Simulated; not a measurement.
Born–Oppenheimer molecular dynamics of a periodic cell of 17 atoms, K5Pd4O8 (host K3Pd2O4, host structure Cmcm, one K atom removed). It goes on from the last frame of an earlier run, with new velocities.

Method: DFT PBE-D3(BJ), scalar-relativistic, plane waves, PAW. Settings: accuracy low, cutoff 420 eV, k mesh 2x2x1, fermi-dirac smearing 0.05 eV, no spin polarisation.

```json
{"ensemble": "NVT, Langevin thermostat", "time step": "1.5 fs", "steps asked": "80", "set temperature": "1950 K", "friction": "0.005 /fs", "seed": "718904"}
```

First frame:

```xyz
17
Lattice="3.0656 -4.5792 0.0000 3.0656 4.5792 0.0000 0.0000 0.0000 11.3392" Properties=species:S:1:pos:R:3
K 3.101 2.429 0.054
K 3.152 -2.137 6.443
K 2.594 1.288 7.787
K 2.910 -1.039 10.595
K 3.320 1.035 3.285
Pd 3.238 4.276 3.045
Pd 0.067 -0.777 5.971
Pd 2.981 -4.444 8.769
Pd -0.080 1.088 0.172
O 1.233 1.455 9.782
O 4.519 1.084 9.768
O 1.484 0.398 1.470
O 4.960 -0.842 7.348
O 5.085 0.021 1.550
O 1.365 -0.924 4.398
O 1.241 -0.614 7.443
O 4.754 -0.607 4.669
```

Q: What does the run give?

A: All steps were run.

```yaml
steps_done: 80
time_covered: 120 fs
mean_temperature_over_the_second_half: 1527 K
spread_of_the_potential_energy_over_the_second_half: 17.9 meV per atom
mean_potential_energy_of_the_second_half_above_the_start: 7.0 meV per atom
```

The mean temperature of the second half is 22 % below the set value. A run of 0.12 ps of so small a system gives no equilibrium averages. Limits of this set-up: coarse k mesh, odd electron count without spin, low accuracy level.

Q: What happens to the structure?

A: Mean squared displacements from the first frame to the last, about the centre of mass: K 0.53 Å², Pd 0.23 Å², O 0.26 Å². This is one draw of velocities; another would differ in detail.

Q: How do temperature and energy run in time?

A: 
```
time (fs)  T (K)  potential energy less start (eV)
      0.0   1835                             0.000
      6.0   1542                             0.278
     12.0   1405                             0.652
     18.0   1720                             0.310
     24.0   2133                            -0.474
     30.0   2142                            -0.559
     36.0   1782                             0.037
     42.0   1526                             0.251
     48.0   1489                             0.118
     54.0   1578                             0.024
     60.0   1652                            -0.139
     66.0   1612                            -0.186
     72.0   1504                             0.118
     78.0   1266                             0.664
     84.0   1321                             0.662
     90.0   1495                             0.240
     96.0   1650                            -0.162
    102.0   1732                            -0.210
    108.0   1539                             0.048
    114.0   1411                             0.162
    120.0   1701                            -0.058
```

The run took 11 min on 1 thread of Intel(R) Xeon(R) Platinum 8259CL CPU @ 2.50GHz (Skylake/Cascade Lake), on a shared host, peak memory 0.72 GiB.
